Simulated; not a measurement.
# Zr6Al2Fe: one candidate structure, part 3 of 3

Aim: relax Zr6Al2Fe from this start, structure reported for this formula (P-62m, No. 189), and see where it ends.

DFT PBE, scalar-relativistic, plane waves, PAW. Earlier steps stand in the parts before.

## Step 4: Variant: occupations.method methfessel_paxton, mixing.algorithm broyden, mixing.beta 0.05, mixing.ndim 16, total_charge 1

Input file input.yaml:

```yaml
crystal:
  lattice:
    - [7.9609331768, 0.0, 0.0]
    - [-3.9804665884, 6.8943703689, 0.0]
    - [0.0, 0.0, 3.3115638126]
  atoms:
    - { symbol: Zr, position: [0.2487458894, 0.0, 0.5] }
    - { symbol: Zr, position: [0.7512541106, 0.7512541106, 0.5] }
    - { symbol: Zr, position: [0.0, 0.2487458894, 0.5] }
    - { symbol: Zr, position: [0.6010714674, 0.0, 0.0] }
    - { symbol: Zr, position: [0.3989285326, 0.3989285326, 0.0] }
    - { symbol: Zr, position: [0.0, 0.6010714674, 0.0] }
    - { symbol: Al, position: [0.3333333333, 0.6666666667, 0.5] }
    - { symbol: Al, position: [0.6666666667, 0.3333333333, 0.5] }
    - { symbol: Fe, position: [0.0, 0.0, 0.0] }
basis:
  ecutwfc: 420
kpoints:
  mp_grid: { grid: [6, 6, 12] }
hamiltonian:
  xc: pbe
scf:
  occupations: { method: methfessel_paxton, width: 0.1 }
  mixing: { algorithm: broyden, beta: 0.05, ndim: 16 }
output:
  forces: true
  eigenvalues: true
  stress: true
total_charge: 1
```

Launch:

```bash
$ dft run input.yaml --threads 1 --pin off --max-ram 2560MiB --backend cpu --events-out ev --progress --plain --runs-dir out
```

The program printed, shortened:

```text
Warning: RAYON_NUM_THREADS=1 ignored (pool sized by the plan → 1); use --threads N
[...]
Pseudopotentials: kind: paw
Pseudopotential: Zr, paw, valence charge 12, recommended cutoff 420 eV (normal), Zr.paw
Pseudopotential: Al, paw, valence charge 3, recommended cutoff 420 eV (normal), Al.paw
Pseudopotential: Fe, paw, valence charge 16, recommended cutoff 420 eV (normal), Fe.paw
Functional definition: PBE
[...]
Crystal: 9 atoms, lattice volume = 181.757 Å³
[...]
  atom   5  Zr    -0.05937514    -0.10284077     0.00000000
  atom   6  Zr    -0.05937514     0.10284077     0.00000000
  atom   7  Al     0.00000000    -0.00000000     0.00000000
  atom   8  Al     0.00000000     0.00000000     0.00000000
[...]
--- Stress (GPa, compression-positive) ---
        5.780049       0.000000       0.000000
       -0.000000       5.780049       0.000000
        0.000000       0.000000       4.380839
  P = ⅓ Tr σ = 5.3136 GPa (53.136 kbar)
--- Band table (eV; the first three rows and the last of 49) ---
[...]
```

Wall time 87 s (1 thread of Intel Xeon Platinum 8259CL at 2.50GHz (Skylake/Cascade Lake), shared host); peak memory 0.71 GiB.

```
    run     ending   energy change  pressure (GPa)  gap (eV)  force (eV/Å)  cycles     time
 step 3  converged               -             0.0      0.00          0.00       -  3.7 min
variant  converged  not comparable             5.3      0.00          0.12      21     87 s
```

Total energies don't compare across a change of charge; the pressure goes from 0.0 to 5.3 GPa and the largest force goes from 0.00 to 0.12 eV/Å. The smearing changed too.

## Step 5: Results

The summary covers parts 1 to 3. Changes of volume or cell count from the first structure of part 1.

Formation energies count from the elements, computed with the same settings in runs not shown here.

| quantity | value |
| --- | --- |
| cell | a = 7.961 Å, b = 7.961 Å, c = 3.312 Å, α = 90.00°, β = 90.00°, γ = 120.00° |
| space group | P-62m (No. 189) |
| volume | 20.20 Å³/atom |
| gap on the mesh | none (metal) |
| formation energy from the elements | -0.309 eV/atom |

The space group stayed P-62m, and from the first guess the volume went from 20.29 to 20.20 Å³/atom. With -0.31 eV/atom it lies under the elements, which doesn't yet make it stable against other compounds of them. A spin-polarised run here lost its starting moments, which speaks against magnetism, though one start doesn't rule it out.

In a charged cell the pressure and stress hold a term of the neutralising background, so they aren't those of the solid.
